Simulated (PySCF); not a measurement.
# From one method to the next for Bi2, part 2 of 4

PySCF 2.14.0; each run moves one setting of the base script, with the edits that it forces. Earlier steps stand in the parts before.

## (4) UKS

Variant 2 changes SCF type: RKS → UKS.

Input file input.py:

```python
from pyscf import gto, dft
from pyscf.geomopt.geometric_solver import optimize

mol = gto.M(
    atom='Bi 0 0 0; Bi 0 0 2.774',
    basis='lanl2dz',
    ecp={'Bi': 'lanl2dz'},
    charge=0,
    spin=0,
    symmetry=True,
    verbose=4,
)
mf = dft.UKS(mol, xc='blyp')
mf.kernel()
g = mf.nuc_grad_method()
g.grid_response = True
mol_eq = optimize(g.as_scanner(), maxsteps=30)
print('optimised geometry (angstrom)')
print(mol_eq.tostring('raw'))
print('orbital energies (hartree):', [e[max(0, n-3):n+3].round(4) for e, n in zip(mf.mo_energy, mol.nelec)])
```

Command:

```bash
OMP_NUM_THREADS=1 python input.py
```

Log:

```text
[lines on the frontier levels of each cycle are left out]
PySCF version 2.14.0

[INPUT] verbose = 4
[INPUT] num. atoms = 2
[INPUT] num. electrons = 10
[INPUT] charge = 0
[INPUT] spin (= nelec alpha-beta = 2S) = 0
[INPUT] symmetry True subgroup None
[INPUT] Mole.unit = angstrom
[INPUT] Symbol           X                Y                Z      unit          X                Y                Z       unit  Magmom
[INPUT]  1 Bi     0.000000000000   0.000000000000   0.000000000000 AA    0.000000000000   0.000000000000   0.000000000000 Bohr   0.0
[INPUT]  2 Bi     0.000000000000   0.000000000000   2.774000000000 AA    0.000000000000   0.000000000000   5.242100269543 Bohr   0.0

nuclear repulsion = 4.7690808482336
point group symmetry = Dooh
symmetry origin: [0.         0.         2.62105013]
symmetry axis x: [1. 0. 0.]
symmetry axis y: [0. 1. 0.]
symmetry axis z: [0. 0. 1.]
num. orbitals of irrep A1g = 4
num. orbitals of irrep E1gx = 2
num. orbitals of irrep E1gy = 2
num. orbitals of irrep A1u = 4
num. orbitals of irrep E1uy = 2
num. orbitals of irrep E1ux = 2
number of shells = 8
number of NR pGTOs = 24
number of NR cGTOs = 16
basis = lanl2dz
ecp = {'Bi': 'lanl2dz'}

******** <class 'pyscf.dft.uks_symm.SymAdaptedUKS'> ********
method = SymAdaptedUKS
initial guess = minao
damping factor = 0
level_shift factor = 0
DIIS = <class 'pyscf.scf.diis.CDIIS'>
diis_start_cycle = 1
diis_space = 8
diis_damp = 0
SCF conv_tol = 1e-09
SCF conv_tol_grad = None
SCF max_cycles = 50
direct_scf = True
direct_scf_tol = 1e-13
number electrons alpha = 5  beta = 5
XC library pyscf.dft.libxc version 7.0.0
    S. Lehtola, C. Steigemann, M. J.T. Oliveira, and M. A.L. Marques.,  SoftwareX 7, 1–5 (2018)
XC functionals = blyp
    A. D. Becke.,  Phys. Rev. A 38, 3098 (1988)
    C. Lee, W. Yang, and R. G. Parr.,  Phys. Rev. B 37, 785 (1988)
    B. Miehlich, A. Savin, H. Stoll, and H. Preuss.,  Chem. Phys. Lett. 157, 200 (1989)
radial grids:
    Treutler-Ahlrichs [JCP 102, 346 (1995); DOI:10.1063/1.469408] (M4) radial grids

becke partition: Becke, JCP 88, 2547 (1988); DOI:10.1063/1.454033
pruning grids: <function nwchem_prune>
grids dens level: 3
symmetrized grids: True
atomic radii adjust function: <function treutler_atomic_radii_adjust>
small_rho_cutoff = 0
Freeze 0 electrons in irreps []
    10 free electrons in irreps A1g E1gx E1gy A1u E1uy E1ux
Set gradient conv threshold to 3.16228e-05
tot grids = 46888
init E= -6.42280209681297
cycle= 1 E= -10.8323125466197  delta_E= -4.41  |g|= 0.189  |ddm|= 2.74
cycle= 2 E= -10.8740252861901  delta_E= -0.0417  |g|= 0.0611  |ddm|= 0.702
cycle= 3 E= -10.8796020367487  delta_E= -0.00558  |g|= 0.00305  |ddm|= 0.183
cycle= 4 E= -10.8796148300304  delta_E= -1.28e-05  |g|= 0.000122  |ddm|= 0.00659
cycle= 5 E= -10.8796148512131  delta_E= -2.12e-08  |g|= 1.88e-07  |ddm|= 0.000296
cycle= 6 E= -10.8796148512132  delta_E= -4.62e-14  |g|= 3.52e-09  |ddm|= 5.96e-07
Extra cycle  E= -10.8796148512132  delta_E= 7.11e-15  |g|= 1.35e-09  |ddm|= 1.39e-08
converged SCF energy = -10.8796148512132  <S^2> = -7.1054274e-15  2S+1 = 1
Create scanner for <class 'pyscf.grad.uks.Gradients'>
Create scanner for <class 'pyscf.dft.uks_symm.SymAdaptedUKS'>
input.py

Current date and time:

#|     Arguments passed to driver run_optimizer():      |#
logIni                    <dir>
maxiter                   30
----------------------------------------------------------
Custom engine selected.
Bonds will be generated from interatomic distances less than 1.20 times sum of covalent radii
6 internal coordinates being used (instead of 6 Cartesians)
Internal coordinate system (atoms numbered from 1):
Distance 1-2
Translation-X 1-2
Translation-Y 1-2
Translation-Z 1-2
Rotation-A 1-2
Rotation-B 1-2
Rotation-C 1-2
> ===== Optimization Info: ====
> Job type: Energy minimization
> Maximum number of optimization cycles: 30
> Initial / maximum trust radius (Angstrom): 0.100 / 0.300
> Convergence Criteria:
> Will converge when all 5 criteria are reached:
>  |Delta-E| < 1.00e-06
>  RMS-Grad  < 3.00e-04
>  Max-Grad  < 4.50e-04
>  RMS-Disp  < 1.20e-03
>  Max-Disp  < 1.80e-03
> === End Optimization Info ===

Geometry optimization cycle 1
Cartesian coordinates (Angstrom)
 Atom        New coordinates             dX        dY        dZ
  Bi   0.000000   0.000000   0.000000    0.000000  0.000000  0.000000
  Bi   0.000000   0.000000   2.774000    0.000000  0.000000  0.000000

WARN: Unable to to identify input symmetry using original axes.
Different symmetry axes will be used.

WARN: Mole.unit (angstrom) is changed to Bohr

New geometry
   1 Bi     0.000000000000   0.000000000000  -1.387000000000 AA    0.000000000000   0.000000000000  -2.621050134772 Bohr
   2 Bi     0.000000000000   0.000000000000   1.387000000000 AA    0.000000000000   0.000000000000   2.621050134772 Bohr

******** <class 'pyscf.scf.hf.SymAdaptedUKS_Scanner'> ********
method = SymAdaptedUKS_Scanner
initial guess = minao
damping factor = 0
level_shift factor = 0
DIIS = <class 'pyscf.scf.diis.CDIIS'>
diis_start_cycle = 1
diis_space = 8
diis_damp = 0
SCF conv_tol = 1e-09
SCF conv_tol_grad = None
SCF max_cycles = 50
direct_scf = True
direct_scf_tol = 1e-13
number electrons alpha = 5  beta = 5
XC library pyscf.dft.libxc version 7.0.0
    S. Lehtola, C. Steigemann, M. J.T. Oliveira, and M. A.L. Marques.,  SoftwareX 7, 1–5 (2018)
XC functionals = blyp
    A. D. Becke.,  Phys. Rev. A 38, 3098 (1988)
    C. Lee, W. Yang, and R. G. Parr.,  Phys. Rev. B 37, 785 (1988)
    B. Miehlich, A. Savin, H. Stoll, and H. Preuss.,  Chem. Phys. Lett. 157, 200 (1989)
radial grids:
    Treutler-Ahlrichs [JCP 102, 346 (1995); DOI:10.1063/1.469408] (M4) radial grids

becke partition: Becke, JCP 88, 2547 (1988); DOI:10.1063/1.454033
pruning grids: <function nwchem_prune>
grids dens level: 3
symmetrized grids: True
atomic radii adjust function: <function treutler_atomic_radii_adjust>
small_rho_cutoff = 0
Freeze 0 electrons in irreps []
    10 free electrons in irreps A1g E1gx E1gy A1u E1uy E1ux
Set gradient conv threshold to 3.16228e-05
tot grids = 46888
init E= -10.8796148512132
cycle= 1 E= -10.8796148512132  delta_E= -3.55e-14  |g|= 5.19e-10  |ddm|= 5.06e-09
Extra cycle  E= -10.8796148512132  delta_E= 3.55e-15  |g|= 2e-10  |ddm|= 1.9e-09
converged SCF energy = -10.8796148512132  <S^2> = -8.8817842e-15  2S+1 = 1

******** <class 'pyscf.grad.rhf.Gradients_Scanner'> for <class 'pyscf.scf.hf.SymAdaptedUKS_Scanner'> ********
unit = Eh/Bohr
grid_response = True
--------------- SymAdaptedUKS_Scanner gradients ---------------
         x                y                z
0 Bi     0.0000000000     0.0000000000    -0.0233872124
1 Bi     0.0000000000     0.0000000000     0.0233872124
----------------------------------------------
cycle 1: E = -10.8796148512  dE = -10.8796  norm(grad) = 0.0330745
Step    0 : Gradient = 2.339e-02/2.339e-02 (rms/max) Energy = -10.8796148512
Hessian Eigenvalues: 5.00000e-02 5.00000e-02 5.00000e-02 ... 5.00000e-02 5.00000e-02 5.42235e-02

Geometry optimization cycle 2
Cartesian coordinates (Angstrom)
 Atom        New coordinates             dX        dY        dZ
  Bi   0.000000   0.000000   0.100000    0.000000  0.000000  1.487000
  Bi   0.000000   0.000000   2.674000    0.000000  0.000000  1.287000
New geometry
   1 Bi     0.000000000000   0.000000000000  -1.286999999997 AA    0.000000000000   0.000000000000  -2.432077522309 Bohr
   2 Bi     0.000000000000   0.000000000000   1.286999999997 AA    0.000000000000   0.000000000000   2.432077522309 Bohr

******** <class 'pyscf.scf.hf.SymAdaptedUKS_Scanner'> ********
method = SymAdaptedUKS_Scanner
initial guess = minao
damping factor = 0
level_shift factor = 0
DIIS = <class 'pyscf.scf.diis.CDIIS'>
diis_start_cycle = 1
diis_space = 8
diis_damp = 0
SCF conv_tol = 1e-09
SCF conv_tol_grad = None
SCF max_cycles = 50
direct_scf = True
direct_scf_tol = 1e-13
number electrons alpha = 5  beta = 5
XC library pyscf.dft.libxc version 7.0.0
    S. Lehtola, C. Steigemann, M. J.T. Oliveira, and M. A.L. Marques.,  SoftwareX 7, 1–5 (2018)
XC functionals = blyp
    A. D. Becke.,  Phys. Rev. A 38, 3098 (1988)
    C. Lee, W. Yang, and R. G. Parr.,  Phys. Rev. B 37, 785 (1988)
    B. Miehlich, A. Savin, H. Stoll, and H. Preuss.,  Chem. Phys. Lett. 157, 200 (1989)
radial grids:
    Treutler-Ahlrichs [JCP 102, 346 (1995); DOI:10.1063/1.469408] (M4) radial grids

becke partition: Becke, JCP 88, 2547 (1988); DOI:10.1063/1.454033
pruning grids: <function nwchem_prune>
grids dens level: 3
symmetrized grids: True
atomic radii adjust function: <function treutler_atomic_radii_adjust>
small_rho_cutoff = 0
Freeze 0 electrons in irreps []
    10 free electrons in irreps A1g E1gx E1gy A1u E1uy E1ux
Set gradient conv threshold to 3.16228e-05
tot grids = 46888
init E= -10.9093340146901
cycle= 1 E= -10.8794655867801  delta_E= 0.0299  |g|= 0.0233  |ddm|= 0.0884
cycle= 2 E= -10.8800897549581  delta_E= -0.000624  |g|= 0.0091  |ddm|= 0.0822
cycle= 3 E= -10.8802038354593  delta_E= -0.000114  |g|= 0.000236  |ddm|= 0.0244
cycle= 4 E= -10.8802039177005  delta_E= -8.22e-08  |g|= 2.53e-06  |ddm|= 0.000733
cycle= 5 E= -10.8802039177102  delta_E= -9.65e-12  |g|= 5.33e-08  |ddm|= 8.91e-06
Extra cycle  E= -10.8802039177102  delta_E= 1.42e-14  |g|= 2.21e-08  |ddm|= 2.12e-07
converged SCF energy = -10.8802039177102  <S^2> = -1.0658141e-14  2S+1 = 1

******** <class 'pyscf.grad.rhf.Gradients_Scanner'> for <class 'pyscf.scf.hf.SymAdaptedUKS_Scanner'> ********
unit = Eh/Bohr
grid_response = True
--------------- SymAdaptedUKS_Scanner gradients ---------------
         x                y                z
0 Bi     0.0000000000     0.0000000000     0.0260486354
1 Bi     0.0000000000     0.0000000000    -0.0260486354
----------------------------------------------
cycle 2: E = -10.8802039177  dE = -0.000589066  norm(grad) = 0.0368383
[... 13 lines left out ...]
method = SymAdaptedUKS_Scanner
initial guess = minao
damping factor = 0
level_shift factor = 0
DIIS = <class 'pyscf.scf.diis.CDIIS'>
diis_start_cycle = 1
diis_space = 8
diis_damp = 0
SCF conv_tol = 1e-09
SCF conv_tol_grad = None
SCF max_cycles = 50
direct_scf = True
direct_scf_tol = 1e-13
number electrons alpha = 5  beta = 5
XC library pyscf.dft.libxc version 7.0.0
    S. Lehtola, C. Steigemann, M. J.T. Oliveira, and M. A.L. Marques.,  SoftwareX 7, 1–5 (2018)
XC functionals = blyp
    A. D. Becke.,  Phys. Rev. A 38, 3098 (1988)
    C. Lee, W. Yang, and R. G. Parr.,  Phys. Rev. B 37, 785 (1988)
    B. Miehlich, A. Savin, H. Stoll, and H. Preuss.,  Chem. Phys. Lett. 157, 200 (1989)
radial grids:
    Treutler-Ahlrichs [JCP 102, 346 (1995); DOI:10.1063/1.469408] (M4) radial grids

becke partition: Becke, JCP 88, 2547 (1988); DOI:10.1063/1.454033
pruning grids: <function nwchem_prune>
grids dens level: 3
symmetrized grids: True
atomic radii adjust function: <function treutler_atomic_radii_adjust>
small_rho_cutoff = 0
Freeze 0 electrons in irreps []
    10 free electrons in irreps A1g E1gx E1gy A1u E1uy E1ux
Set gradient conv threshold to 3.16228e-05
tot grids = 46888
init E= -10.8673922771985
cycle= 1 E= -10.8820026157261  delta_E= -0.0146  |g|= 0.0116  |ddm|= 0.0502
cycle= 2 E= -10.8821627619423  delta_E= -0.00016  |g|= 0.00434  |ddm|= 0.0375
cycle= 3 E= -10.8821888912678  delta_E= -2.61e-05  |g|= 0.000137  |ddm|= 0.0109
cycle= 4 E= -10.8821889193541  delta_E= -2.81e-08  |g|= 1.2e-06  |ddm|= 0.00043
cycle= 5 E= -10.8821889193562  delta_E= -2.12e-12  |g|= 1.31e-08  |ddm|= 3.88e-06
Extra cycle  E= -10.8821889193562  delta_E= 3.55e-15  |g|= 5.07e-09  |ddm|= 5.26e-08
converged SCF energy = -10.8821889193562  <S^2> = -7.1054274e-15  2S+1 = 1

******** <class 'pyscf.grad.rhf.Gradients_Scanner'> for <class 'pyscf.scf.hf.SymAdaptedUKS_Scanner'> ********
unit = Eh/Bohr
grid_response = True
--------------- SymAdaptedUKS_Scanner gradients ---------------
         x                y                z
0 Bi     0.0000000000     0.0000000000    -0.0042954159
1 Bi     0.0000000000     0.0000000000     0.0042954159
----------------------------------------------
cycle 3: E = -10.8821889194  dE = -0.001985  norm(grad) = 0.00607464
Step    2 : Displace = 5.269e-02/5.269e-02 (rms/max) Trust = 5.000e-02 (-) Grad = 4.295e-03/4.295e-03 (rms/max) E (change) = -10.8821889194 (-1.985e-03) Quality = 0.765
Hessian Eigenvalues: 5.00000e-02 5.00000e-02 5.00000e-02 ... 5.00000e-02 5.00000e-02 1.52371e-01

Geometry optimization cycle 4
Cartesian coordinates (Angstrom)
 Atom        New coordinates             dX        dY        dZ
  Bi   0.000000   0.000000   0.054767    0.000000  0.000000  1.394459
  Bi   0.000000   0.000000   2.719233    0.000000  0.000000  1.379541
New geometry
   1 Bi     0.000000000000   0.000000000000  -1.332232897109 AA    0.000000000000   0.000000000000  -2.517555309672 Bohr
   2 Bi     0.000000000000   0.000000000000   1.332232897109 AA    0.000000000000   0.000000000000   2.517555309672 Bohr

******** <class 'pyscf.scf.hf.SymAdaptedUKS_Scanner'> ********
method = SymAdaptedUKS_Scanner
initial guess = minao
damping factor = 0
level_shift factor = 0
DIIS = <class 'pyscf.scf.diis.CDIIS'>
diis_start_cycle = 1
diis_space = 8
diis_damp = 0
SCF conv_tol = 1e-09
SCF conv_tol_grad = None
SCF max_cycles = 50
direct_scf = True
direct_scf_tol = 1e-13
number electrons alpha = 5  beta = 5
XC library pyscf.dft.libxc version 7.0.0
    S. Lehtola, C. Steigemann, M. J.T. Oliveira, and M. A.L. Marques.,  SoftwareX 7, 1–5 (2018)
XC functionals = blyp
    A. D. Becke.,  Phys. Rev. A 38, 3098 (1988)
    C. Lee, W. Yang, and R. G. Parr.,  Phys. Rev. B 37, 785 (1988)
    B. Miehlich, A. Savin, H. Stoll, and H. Preuss.,  Chem. Phys. Lett. 157, 200 (1989)
radial grids:
    Treutler-Ahlrichs [JCP 102, 346 (1995); DOI:10.1063/1.469408] (M4) radial grids

becke partition: Becke, JCP 88, 2547 (1988); DOI:10.1063/1.454033
pruning grids: <function nwchem_prune>
grids dens level: 3
symmetrized grids: True
atomic radii adjust function: <function treutler_atomic_radii_adjust>
small_rho_cutoff = 0
Freeze 0 electrons in irreps []
    10 free electrons in irreps A1g E1gx E1gy A1u E1uy E1ux
Set gradient conv threshold to 3.16228e-05
tot grids = 46888
init E= -10.8843636639201
cycle= 1 E= -10.8822550813401  delta_E= 0.00211  |g|= 0.00167  |ddm|= 0.00672
cycle= 2 E= -10.882258384158  delta_E= -3.3e-06  |g|= 0.000635  |ddm|= 0.00555
cycle= 3 E= -10.8822589440272  delta_E= -5.6e-07  |g|= 1.74e-05  |ddm|= 0.00162
cycle= 4 E= -10.8822589444802  delta_E= -4.53e-10  |g|= 1.63e-07  |ddm|= 5.43e-05
Extra cycle  E= -10.8822589444802  delta_E= -2.66e-14  |g|= 5.75e-08  |ddm|= 7.01e-07
converged SCF energy = -10.8822589444802  <S^2> = -7.9936058e-15  2S+1 = 1

******** <class 'pyscf.grad.rhf.Gradients_Scanner'> for <class 'pyscf.scf.hf.SymAdaptedUKS_Scanner'> ********
unit = Eh/Bohr
grid_response = True
--------------- SymAdaptedUKS_Scanner gradients ---------------
         x                y                z
0 Bi     0.0000000000     0.0000000000    -0.0006404631
1 Bi     0.0000000000     0.0000000000     0.0006404631
----------------------------------------------
cycle 4: E = -10.8822589445  dE = -7.00251e-05  norm(grad) = 0.000905752
Step    3 : Displace = 7.459e-03/7.459e-03 (rms/max) Trust = 7.071e-02 (+) Grad = 6.405e-04/6.405e-04 (rms/max) E (change) = -10.8822589445 (-7.003e-05) Quality = 1.157
Hessian Eigenvalues: 5.00000e-02 5.00000e-02 5.00000e-02 ... 5.00000e-02 5.00000e-02 1.29652e-01

Geometry optimization cycle 5
Cartesian coordinates (Angstrom)
 Atom        New coordinates             dX        dY        dZ
  Bi   0.000000   0.000000   0.056074    0.000000  0.000000  1.388307
  Bi   0.000000   0.000000   2.717926    0.000000  0.000000  1.385693
New geometry
   1 Bi     0.000000000000   0.000000000000  -1.330925862685 AA    0.000000000000   0.000000000000  -2.515085372575 Bohr
   2 Bi     0.000000000000   0.000000000000   1.330925862685 AA    0.000000000000   0.000000000000   2.515085372575 Bohr

******** <class 'pyscf.scf.hf.SymAdaptedUKS_Scanner'> ********
method = SymAdaptedUKS_Scanner
initial guess = minao
damping factor = 0
level_shift factor = 0
DIIS = <class 'pyscf.scf.diis.CDIIS'>
diis_start_cycle = 1
diis_space = 8
diis_damp = 0
SCF conv_tol = 1e-09
SCF conv_tol_grad = None
SCF max_cycles = 50
direct_scf = True
direct_scf_tol = 1e-13
number electrons alpha = 5  beta = 5
XC library pyscf.dft.libxc version 7.0.0
    S. Lehtola, C. Steigemann, M. J.T. Oliveira, and M. A.L. Marques.,  SoftwareX 7, 1–5 (2018)
XC functionals = blyp
    A. D. Becke.,  Phys. Rev. A 38, 3098 (1988)
    C. Lee, W. Yang, and R. G. Parr.,  Phys. Rev. B 37, 785 (1988)
    B. Miehlich, A. Savin, H. Stoll, and H. Preuss.,  Chem. Phys. Lett. 157, 200 (1989)
radial grids:
    Treutler-Ahlrichs [JCP 102, 346 (1995); DOI:10.1063/1.469408] (M4) radial grids

becke partition: Becke, JCP 88, 2547 (1988); DOI:10.1063/1.454033
pruning grids: <function nwchem_prune>
grids dens level: 3
symmetrized grids: True
atomic radii adjust function: <function treutler_atomic_radii_adjust>
small_rho_cutoff = 0
Freeze 0 electrons in irreps []
    10 free electrons in irreps A1g E1gx E1gy A1u E1uy E1ux
Set gradient conv threshold to 3.16228e-05
tot grids = 46888
init E= -10.8826300241588
cycle= 1 E= -10.8822603610363  delta_E= 0.00037  |g|= 0.000293  |ddm|= 0.00119
cycle= 2 E= -10.882260462183  delta_E= -1.01e-07  |g|= 0.000111  |ddm|= 0.00097
cycle= 3 E= -10.8822604792893  delta_E= -1.71e-08  |g|= 3.13e-06  |ddm|= 0.000283
cycle= 4 E= -10.8822604793039  delta_E= -1.46e-11  |g|= 2.86e-08  |ddm|= 9.75e-06
Extra cycle  E= -10.8822604793039  delta_E= -1.07e-14  |g|= 1.01e-08  |ddm|= 1.23e-07
converged SCF energy = -10.8822604793039  <S^2> = -6.2172489e-15  2S+1 = 1

******** <class 'pyscf.grad.rhf.Gradients_Scanner'> for <class 'pyscf.scf.hf.SymAdaptedUKS_Scanner'> ********
unit = Eh/Bohr
grid_response = True
--------------- SymAdaptedUKS_Scanner gradients ---------------
         x                y                z
0 Bi     0.0000000000     0.0000000000     0.0000200512
1 Bi     0.0000000000     0.0000000000    -0.0000200512
----------------------------------------------
cycle 5: E = -10.8822604793  dE = -1.53482e-06  norm(grad) = 2.83566e-05
Step    4 : Displace = 1.307e-03/1.307e-03 (rms/max) Trust = 1.000e-01 (+) Grad = 2.005e-05/2.005e-05 (rms/max) E (change) = -10.8822604793 (-1.535e-06) Quality = 0.970
Hessian Eigenvalues: 5.00000e-02 5.00000e-02 5.00000e-02 ... 5.00000e-02 5.00000e-02 1.33711e-01

Geometry optimization cycle 6
Cartesian coordinates (Angstrom)
 Atom        New coordinates             dX        dY        dZ
  Bi   0.000000   0.000000   0.056034    0.000000  0.000000  1.386960
  Bi   0.000000   0.000000   2.717966    0.000000  0.000000  1.387040
New geometry
   1 Bi     0.000000000000   0.000000000000  -1.330965540222 AA    0.000000000000   0.000000000000  -2.515160352254 Bohr
   2 Bi     0.000000000000   0.000000000000   1.330965540222 AA    0.000000000000   0.000000000000   2.515160352254 Bohr

******** <class 'pyscf.scf.hf.SymAdaptedUKS_Scanner'> ********
method = SymAdaptedUKS_Scanner
initial guess = minao
damping factor = 0
level_shift factor = 0
DIIS = <class 'pyscf.scf.diis.CDIIS'>
diis_start_cycle = 1
diis_space = 8
diis_damp = 0
SCF conv_tol = 1e-09
SCF conv_tol_grad = None
SCF max_cycles = 50
direct_scf = True
direct_scf_tol = 1e-13
number electrons alpha = 5  beta = 5
XC library pyscf.dft.libxc version 7.0.0
    S. Lehtola, C. Steigemann, M. J.T. Oliveira, and M. A.L. Marques.,  SoftwareX 7, 1–5 (2018)
XC functionals = blyp
    A. D. Becke.,  Phys. Rev. A 38, 3098 (1988)
    C. Lee, W. Yang, and R. G. Parr.,  Phys. Rev. B 37, 785 (1988)
    B. Miehlich, A. Savin, H. Stoll, and H. Preuss.,  Chem. Phys. Lett. 157, 200 (1989)
radial grids:
    Treutler-Ahlrichs [JCP 102, 346 (1995); DOI:10.1063/1.469408] (M4) radial grids

becke partition: Becke, JCP 88, 2547 (1988); DOI:10.1063/1.454033
pruning grids: <function nwchem_prune>
grids dens level: 3
symmetrized grids: True
atomic radii adjust function: <function treutler_atomic_radii_adjust>
small_rho_cutoff = 0
Freeze 0 electrons in irreps []
    10 free electrons in irreps A1g E1gx E1gy A1u E1uy E1ux
Set gradient conv threshold to 3.16228e-05
tot grids = 46888
init E= -10.882249261644
cycle= 1 E= -10.8822604806921  delta_E= -1.12e-05  |g|= 8.89e-06  |ddm|= 3.61e-05
cycle= 2 E= -10.8822604807853  delta_E= -9.33e-11  |g|= 3.37e-06  |ddm|= 2.94e-05
Extra cycle  E= -10.8822604807987  delta_E= -1.33e-11  |g|= 1.32e-06  |ddm|= 1.18e-05
converged SCF energy = -10.8822604807987  <S^2> = -7.1054274e-15  2S+1 = 1

******** <class 'pyscf.grad.rhf.Gradients_Scanner'> for <class 'pyscf.scf.hf.SymAdaptedUKS_Scanner'> ********
unit = Eh/Bohr
grid_response = True
--------------- SymAdaptedUKS_Scanner gradients ---------------
         x                y                z
0 Bi     0.0000000000     0.0000000000     0.0000004586
1 Bi     0.0000000000     0.0000000000    -0.0000004586
----------------------------------------------
cycle 6: E = -10.8822604808  dE = -1.49474e-09  norm(grad) = 6.48507e-07
Step    5 : Displace = 3.968e-05/3.968e-05 (rms/max) Trust = 1.414e-01 (+) Grad = 4.586e-07/4.586e-07 (rms/max) E (change) = -10.8822604808 (-1.495e-09) Quality = 0.994
Hessian Eigenvalues: 5.00000e-02 5.00000e-02 5.00000e-02 ... 5.00000e-02 5.00000e-02 1.33711e-01
Converged! =D

    #| If this code has benefited your research, please support us by citing: |#
    #| Wang, L.-P.; Song, C.C. (2016) "Geometry optimization made simple with |#
    #| translation and rotation coordinates", J. Chem, Phys. 144, 214108.     |#
    #|                                     |#
optimised geometry (angstrom)
Bi          0.00000000        0.00000000       -1.33096554
Bi          0.00000000        0.00000000        1.33096554
orbital energies (hartree): [array([-0.2144, -0.1886, -0.1886, -0.1232, -0.1232, -0.0398]), array([-0.2144, -0.1886, -0.1886, -0.1232, -0.1232, -0.0398])]
```

Wall time 5.2 s (1 thread of Arm Neoverse V1, shared host).

This run: at the starting geometry E(SCF) = -10.879615 Eh (no change), 6 cycles, optimised bond 2.662 Å in 6 steps; the optimisation lowers the energy by 0.072 eV.

Step by step:

| step | energy from step 1 (hartree) |
| --- | --- |
| 1 | 0.000000 |
| 2 | -0.000589 |
| 3 | -0.002574 |
| 4 | -0.002644 |
| 5 | -0.002646 |
| 6 | -0.002646 |

The bond:

| bond | before (Å) | after (Å) | change (Å) |
| --- | --- | --- | --- |
| Bi1–Bi2 | 2.774 | 2.662 | -0.112 |

(Part 2 of 4 ends here.)
